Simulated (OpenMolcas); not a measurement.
# Rh³⁺ among point charges: CASSCF and CASPT2 levels and susceptibility

How does a field of 5 point charges split the states of Rh³⁺, and what χT follows?

The numbers are computed with OpenMolcas 26.06 (state-averaged CASSCF and CASPT2, spin-orbit coupling by RASSI with atomic mean-field integrals), except any that are marked as measured or tabulated.

## (1) The system

```
Species                           : Rh³⁺ (rhodium, Z = 45, 42 electrons)
Basis                             : ANO-RCC-VDZP [6s5p3d1f], 43 functions
Scalar Hamiltonian                : DKH2, point nucleus
Inactive shells                   : 1s 2s 2p 3s 3p 3d 4s 4p
Active space                      : 6 electrons in 5 orbitals (4d)
Some configurations of this space : 4d6
Orbitals                          : optimised for each spin and parity, averaged over all roots
```

The outer shells:

4d6
```
4d [↑↓][↑ ][↑ ][↑ ][↑ ]
```

The ion sits among 5 point charges of -2 e arranged as a square pyramid (C4v), 2.04 Å from the ion, with the axial distance 1.958 Å.

The work runs as a chain of OpenMolcas steps in one folder; each step below is one input file. Labels, J, g values, rates, χT and fits are worked out afterwards by a script from the matrices that RASSI stores.

## (2) One- and two-electron integrals

Input file a.inp:

```
&GATEWAY
Coord
1

Rh 0.0 0.0 0.0
Basis=ANO-RCC-VDZP
Group=NoSym
NoMove
AngMom=0.0 0.0 0.0
AMFI
XField
5 Angstrom 0
2.040000 0.000000 0.000000 -2.000000
0.000000 2.040000 0.000000 -2.000000
-2.040000 0.000000 0.000000 -2.000000
0.000000 -2.040000 0.000000 -2.000000
0.000000 0.000000 1.958400 -2.000000
&SEWARD
```

Launch:

```console
$ OMP_NUM_THREADS=1 MOLCAS_MEM=1689 MOLCAS_PROJECT=a pymolcas a.inp > a.log
```

The log of the run:

```text
Basis set label: RH.ANO-RCC...6S5P3D1F.

      Electronic valence basis set:
      ------------------
      Associated Effective Charge  45.000000 au
      Associated Actual Charge     45.000000 au
      Nuclear Model: Point charge

      Shell  nPrim  nBasis  Cartesian Spherical Contaminant
         s      21       6        X
         p      18       5        X
         d      13       3                 X
         f       6       1                 X
                  Relativistic Douglas-Kroll-Hess integrals:
                    - DKH order of Hamiltonian: 2
                    - DKH order of Properties : 0
                  Atomic mean-field integrals
```

## (3) Reference wave functions, quintets, 5 roots

Input file a.inp:

```
&RASSCF
FileOrb=start.orb
Symmetry=1
Spin=5
nActEl=6 0 0
Inactive=18
Ras2=5
CIRoot=5 5 1
SDav=5
CIMx=300
Iter=120 100
PrWF=0.3
OrbListing=Nothing
MaxOrb=0
>>> COPY $Project.JobIph JOB001
```

start.orb holds the contracted functions of the basis, ordered by shell, or the orbitals of the step before.

The log of the run (excerpt; [...] marks lines left out):

```text
[...]
      Number of active orbitals                  5
[...]
      Spin quantum number                      2.0
[...]
      Active orbitals                            5
[...]
      Number of CSFs                             5
      Number of root(s) required                 5
[...]
      Convergence after 10 iterations
[...]
      Natural orbitals and occupation numbers for root  1
      sym 1:   1.000000   1.000000   2.000000   1.000000   1.000000
      Natural orbitals and occupation numbers for root  2
      sym 1:   1.000000   1.000000   1.000000   2.000000   1.000000
      Natural orbitals and occupation numbers for root  3
      sym 1:   1.000000   2.000000   1.000000   1.000000   1.000000
::    RASSCF root number  1 Total energy:  -4786.47108939
::    RASSCF root number  2 Total energy:  -4786.46350406
::    RASSCF root number  3 Total energy:  -4786.46350406
::    RASSCF root number  4 Total energy:  -4786.43523249
::    RASSCF root number  5 Total energy:  -4786.39709021
```

## (4) Reference wave functions, triplets, 45 roots

Input file a.inp:

```
&RASSCF
FileOrb=start.orb
Symmetry=1
Spin=3
nActEl=6 0 0
Inactive=18
Ras2=5
CIRoot=45 45 1
SDav=45
CIMx=300
Iter=120 100
PrWF=0.3
OrbListing=Nothing
MaxOrb=0
>>> COPY $Project.JobIph JOB002
```

Launch:

```console
$ OMP_NUM_THREADS=1 MOLCAS_MEM=1689 MOLCAS_PROJECT=a pymolcas a.inp > a.log
```

The log of the run (excerpt; [...] marks lines left out):

```text
[...]
      Number of active orbitals                  5
[...]
      Spin quantum number                      1.0
[...]
      Active orbitals                            5
[...]
      Number of CSFs                            45
      Number of root(s) required                45
[...]
      Convergence after  8 iterations
[...]
      Natural orbitals and occupation numbers for root  1
      sym 1:   1.002328   1.877731   1.877731   1.086174   0.156037
      Natural orbitals and occupation numbers for root  2
      sym 1:   0.991835   1.943580   1.953899   1.015690   0.094995
      Natural orbitals and occupation numbers for root  3
      sym 1:   1.953899   1.015690   1.943580   0.991835   0.094995
::    RASSCF root number  1 Total energy:  -4786.40366910
::    RASSCF root number  2 Total energy:  -4786.40337897
::    RASSCF root number  3 Total energy:  -4786.40337897
[...]
::    RASSCF root number 27 Total energy:  -4786.31383686
::    RASSCF root number 28 Total energy:  -4786.31383686
::    RASSCF root number 29 Total energy:  -4786.31308598
::    RASSCF root number 30 Total energy:  -4786.31218157
```

## (5) Reference wave functions, singlets, 50 roots

Input file a.inp:

```
&RASSCF
FileOrb=start.orb
Symmetry=1
Spin=1
nActEl=6 0 0
Inactive=18
Ras2=5
CIRoot=50 50 1
SDav=50
CIMx=300
Iter=120 100
PrWF=0.3
OrbListing=Nothing
MaxOrb=0
>>> COPY $Project.JobIph JOB003
```

The log of the run (excerpt; [...] marks lines left out):

```text
[...]
      Number of active orbitals                  5
[...]
      Spin quantum number                      0.0
[...]
      Active orbitals                            5
[...]
      Number of CSFs                            50
      Number of root(s) required                50
[...]
      Convergence after  7 iterations
[...]
      Natural orbitals and occupation numbers for root  1
      sym 1:   0.332143   1.863284   0.089388   1.857592   1.857592
      Natural orbitals and occupation numbers for root  2
      sym 1:   0.156236   1.892204   0.974914   1.091815   1.884831
      Natural orbitals and occupation numbers for root  3
      sym 1:   0.156236   1.892204   0.974914   1.884831   1.091815
::    RASSCF root number  1 Total energy:  -4786.35888040
::    RASSCF root number  2 Total energy:  -4786.35842225
::    RASSCF root number  3 Total energy:  -4786.35842224
[...]
::    RASSCF root number 27 Total energy:  -4786.28229832
::    RASSCF root number 28 Total energy:  -4786.27734416
::    RASSCF root number 29 Total energy:  -4786.27734416
::    RASSCF root number 30 Total energy:  -4786.25487519
```

## (6) State interaction with spin-orbit coupling

Input file a.inp:

```
&RASSI
NrOfJobIphs=3 5 45 50
1 2 3 4 5
1 2 3 4 5 6 7 8 9 10 11 12 13 14 15 16 17 18 19 20 21 22 23 24 25 26 27
28 29 30 31 32 33 34 35 36 37 38 39 40 41 42 43 44 45
1 2 3 4 5 6 7 8 9 10 11 12 13 14 15 16 17 18 19 20 21 22 23 24 25 26 27
28 29 30 31 32 33 34 35 36 37 38 39 40 41 42 43 44 45 46 47 48 49 50
IphNames
JOB001
JOB002
JOB003
EJob
SpinOrbit
DIPRint=1.0
SOCoupling=1000.0
Subsets=2
Property=9
'ANGMOM' 1 'ANGMOM' 2 'ANGMOM' 3 'MLTPL  1' 1 'MLTPL  1' 2 'MLTPL  1' 3
'AMFI' 1 'AMFI' 2 'AMFI' 3
SOProperty=3
'ANGMOM' 1 'ANGMOM' 2 'ANGMOM' 3
```

Launch:

```console
$ OMP_NUM_THREADS=1 MOLCAS_MEM=1689 MOLCAS_PROJECT=a pymolcas a.inp > a.log
```

The log of the run:

```text
SPIN-FREE ENERGIES:
  (Shifted by EMIN (a.u.) =      -4786.4710893855)

 SF State       Relative EMIN(au)   Rel lowest level(eV)    D:o, cm**(-1)      L_eff

     1             0.0000000000        0.0000000000              0.0000         1.9
     2             0.0075853281        0.2064072939           1664.7871         2.0
     3             0.0075853281        0.2064072939           1664.7871         2.0
     4             0.0358568926        0.9757157546           7869.6783         2.0
     6             0.0674202853        1.8345994254          14797.0423         3.9
     7             0.0677104141        1.8424942315          14860.7182         4.0
     8             0.0677104141        1.8424942315          14860.7182         4.0
     9             0.0716570740        1.9498883191          15726.9099         4.1
     5             0.0739991770        2.0136201862          16240.9421         2.0
    10             0.0848956400        2.3101280509          18632.4393         4.4
    11             0.0848956400        2.3101280509          18632.4393         4.4
    12             0.0937016881        2.5497528262          20565.1434         4.7
    13             0.0948329968        2.5805373060          20813.4370         4.1
    14             0.0984939565        2.6801570925          21616.9248         3.2
    15             0.0984939565        2.6801570925          21616.9248         3.2
    16             0.0997581825        2.7145584345          21894.3903         4.4
    17             0.0997581825        2.7145584345          21894.3903         4.4
    18             0.1003816216        2.7315230779          22031.2194         4.3
    19             0.1045887920        2.8460060160          22954.5866         4.0
    20             0.1057151535        2.8766558729          23201.7943         3.4
    21             0.1078649460        2.9351547072          23673.6193         3.5
    22             0.1078649460        2.9351547072          23673.6193         3.5
    51             0.1122089844        3.0533620160          24627.0255         4.8
    52             0.1126671404        3.0658290737          24727.5791         5.0
    53             0.1126671404        3.0658290737          24727.5791         5.0
    54             0.1152330428        3.1356508366          25290.7296         5.2
    55             0.1161136826        3.1596142669          25484.0077         4.6
    23             0.1162884887        3.1643709828          25522.3732         3.7
    24             0.1232805559        3.3546348219          27056.9545         2.5
    56             0.1236307817        3.3641649531          27133.8202         5.1
    25             0.1261911745        3.4338367890          27695.7615         2.3
    26             0.1261911745        3.4338367890          27695.7615         2.3
    57             0.1331523952        3.6232612555          29223.5729         4.9
    58             0.1331523961        3.6232612810          29223.5731         4.9
    27             0.1344370403        3.6582182303          29505.5199         3.8
    28             0.1344432980        3.6583885105          29506.8933         3.9
    29             0.1344432980        3.6583885105          29506.8933         3.9
    59             0.1360008790        3.7007724485          29848.7428         4.9
    60             0.1381842006        3.7601836552          30327.9265         5.6
    61             0.1381842013        3.7601836753          30327.9266         5.6
Eigenvalues of complex Hamiltonian:
   -----------------------------------
  (Shifted by EMIN (a.u.) =      -4786.4710893855)

 SO State       Relative EMIN(au)   Rel lowest level(eV)    D:o, cm**(-1)     J-value

     1            -0.0053095928        0.0000000000              0.0000         3.8
     2            -0.0048452831        0.0126345108            101.9042         3.6
     3            -0.0048452831        0.0126345107            101.9042         3.6
     4            -0.0033237153        0.0540384788            435.8497         3.0
     5            -0.0033046072        0.0545584371            440.0435         3.0
     6             0.0026478836        0.2165339629           1746.4642         2.3
     7             0.0026478836        0.2165339629           1746.4642         2.3
     8             0.0058133529        0.3026707721           2441.2044         2.0
     9             0.0058397080        0.3033879295           2446.9887         1.9
    10             0.0072339730        0.3413278137           2752.9945         2.5
    11             0.0072339730        0.3413278138           2752.9945         2.5
    12             0.0078140524        0.3571125768           2880.3072         2.7
    13             0.0105560805        0.4317269624           3482.1128         1.5
    14             0.0110088935        0.4440486335           3581.4938         1.5
    15             0.0110088935        0.4440486335           3581.4938         1.5
    16             0.0326395324        1.0326483021           8328.8703         1.5
    17             0.0327170034        1.0347563963           8345.8732         1.5
    18             0.0343808942        1.0800331705           8711.0550         2.0
    19             0.0343808942        1.0800331702           8711.0550         2.0
    20             0.0348545642        1.0929223891           8815.0135         2.2
    21             0.0582020430        1.7282396526          13939.1929         3.8
    22             0.0593585026        1.7597085215          14193.0064         3.8
    23             0.0593585026        1.7597085220          14193.0064         3.8
    24             0.0608554236        1.8004418168          14521.5426         3.6
    25             0.0648181226        1.9082723496          15391.2545         2.5
    26             0.0677658453        1.9884839719          16038.2048         3.2
    27             0.0677658453        1.9884839718          16038.2048         3.2
    28             0.0681241317        1.9982334402          16116.8396         3.1
    29             0.0696317551        2.0392579618          16447.7247         2.6
    30             0.0725438456        2.1184999816          17086.8547         2.2
    31             0.0725438456        2.1184999815          17086.8547         2.2
    32             0.0728821935        2.1277068984          17161.1135         2.4
    33             0.0730624763        2.1326126421          17200.6810         1.5
    34             0.0731727316        2.1356128410          17224.8792         1.6
    35             0.0754995544        2.1989289168          17735.5578         2.3
    36             0.0754995544        2.1989289172          17735.5578         2.3
    37             0.0763374325        2.2217287400          17919.4508         2.2
    38             0.0786525303        2.2847257618          18427.5560         3.1
    39             0.0820221236        2.3764170671          19167.0963         3.4
    40             0.0820221237        2.3764170680          19167.0963         3.4
    41             0.0832747608        2.4105030593          19442.0183         3.4
Weights of the five most important spin-orbit-free states for each spin-orbit state.

 SO State  Total energy (au)           Spin-free states, spin, and weights
 -------------------------------------------------------------------------------------------------------
    1        -0.005310       1 2.0  0.7706    2 2.0  0.1044    3 2.0  0.1044    9 1.0  0.0075   30 1.0  0.0030
    2        -0.004845       1 2.0  0.7651    3 2.0  0.1805    2 2.0  0.0351    9 1.0  0.0055    7 1.0  0.0035
    3        -0.004845       1 2.0  0.7651    2 2.0  0.1805    3 2.0  0.0351    9 1.0  0.0055    8 1.0  0.0035
    4        -0.003324       1 2.0  0.7561    2 2.0  0.1140    3 2.0  0.1140    8 1.0  0.0023    7 1.0  0.0023
    5        -0.003305       1 2.0  0.7575    3 2.0  0.1133    2 2.0  0.1133    4 2.0  0.0030   14 1.0  0.0021
    6         0.002648       3 2.0  0.4885    2 2.0  0.4885    4 2.0  0.0069    6 1.0  0.0049   20 1.0  0.0043
    7         0.002648       2 2.0  0.4885    3 2.0  0.4885    4 2.0  0.0069    6 1.0  0.0049   20 1.0  0.0043
    8         0.005813       3 2.0  0.3693    2 2.0  0.3693    1 2.0  0.2316    4 2.0  0.0123   20 1.0  0.0039
    9         0.005840       3 2.0  0.3706    2 2.0  0.3706    1 2.0  0.2331    6 1.0  0.0055    5 2.0  0.0028
   10         0.007234       3 2.0  0.8117    1 2.0  0.0978    2 2.0  0.0684    7 1.0  0.0057    4 2.0  0.0050
   11         0.007234       2 2.0  0.8117    1 2.0  0.0978    3 2.0  0.0684    8 1.0  0.0057    4 2.0  0.0050
   12         0.007814       2 2.0  0.4917    3 2.0  0.4917    4 2.0  0.0039    7 1.0  0.0031    8 1.0  0.0031
```

These steps took 23 s in all on 1 thread, shared host.

Spin-free states:

| state | degeneracy | E (cm-1) | free-ion L (%) |
| --- | --- | --- | --- |
| quintet | 1 | 0 | D (100) |
| quintet | 2 | 1665 | D (100) |
| quintet | 1 | 7870 | D (100) |
| triplet | 1 | 14797 | G (39) |
| triplet | 2 | 14861 | H (49) |
| triplet | 1 | 15727 | H (49) |
| quintet | 1 | 16241 | D (100) |
| triplet | 2 | 18632 | H (68) |
| triplet | 1 | 20565 | H (79) |
| triplet | 1 | 20813 | G (43) |
| triplet | 2 | 21617 | G (26) |
| triplet | 2 | 21894 | H (65) |
| triplet | 1 | 22031 | H (67) |
| triplet | 1 | 22955 | H (52) |
| triplet | 1 | 23202 | F (59) |
| triplet | 2 | 23674 | F (45) |
| singlet | 1 | 24627 | G (51) |
| singlet | 2 | 24728 | I (54) |
| singlet | 1 | 25291 | I (60) |
| singlet | 1 | 25484 | I (51) |
| triplet | 1 | 25522 | G (84) |
| triplet | 1 | 27057 | P (70) |
| singlet | 1 | 27134 | I (67) |
| triplet | 2 | 27696 | P (52) |

With spin-orbit coupling:

```csv
E (cm-1),Degeneracy,2S+1,g
0.0,1,5,
101.9,2,5,0.00 0.00 3.75
435.8,1,5,
440.0,1,5,
1746,2,5,0.00 0.00 9.95
2441,1,5,
2447,1,5,
2753,2,5,0.00 0.00 2.73
2880,1,5,
3482,1,5,
3581,2,5,0.00 0.00 5.47
8329,1,5,
8346,1,5,
8711,2,5,0.00 0.00 4.65
8815,1,5,
13939,1,3,
14193,2,3,0.00 0.00 0.42
14522,1,3,
15391,1,3,
16038,2,3,0.00 0.00 1.07
16117,1,3,
16448,1,3,
17087,2,5,0.00 0.00 2.77
17161,1,5,
```

The table of states holds 24 of 76 computed; the rest, higher up, is left out. Principal g values are given for doublets only; a zero marks a field direction without first-order Zeeman splitting.

Powder χT (cm³ K/mol): 0.14 at 2 K, 0.34 at 5 K, 0.69 at 10 K, 1.37 at 20 K, 3.02 at 50 K, 4.00 at 100 K, 4.32 at 150 K, 4.48 at 200 K, 4.57 at 250 K, 4.63 at 300 K.

Orbitals of the lowest block (energies include the constant potential of the surroundings):

| shell | space | energy (hartree) | mean occupation | ⟨r²⟩ (bohr²) |
| --- | --- | --- | --- | --- |
| 1s | inactive | -856.2215 | 2.000 | 0.00140 |
| 2s | inactive | -126.1191 | 2.000 | 0.0236 |
| 2p | inactive | -112.7268 | 6.000 | 0.0187 |
| 3s | inactive | -22.8399 | 2.000 | 0.173 |
| 3p | inactive | -18.3092 | 6.000 | 0.175 |
| 3d | inactive | -11.0443 | 10.000 | 0.163 |
| 4s | inactive | -2.4784 | 2.000 | 1.09 |
| 4p | inactive | -1.0806 | 6.000 | 1.31 |
| 4d | RAS2 |  | 6.000 | 2.47 |

[end of part 1 of 2]
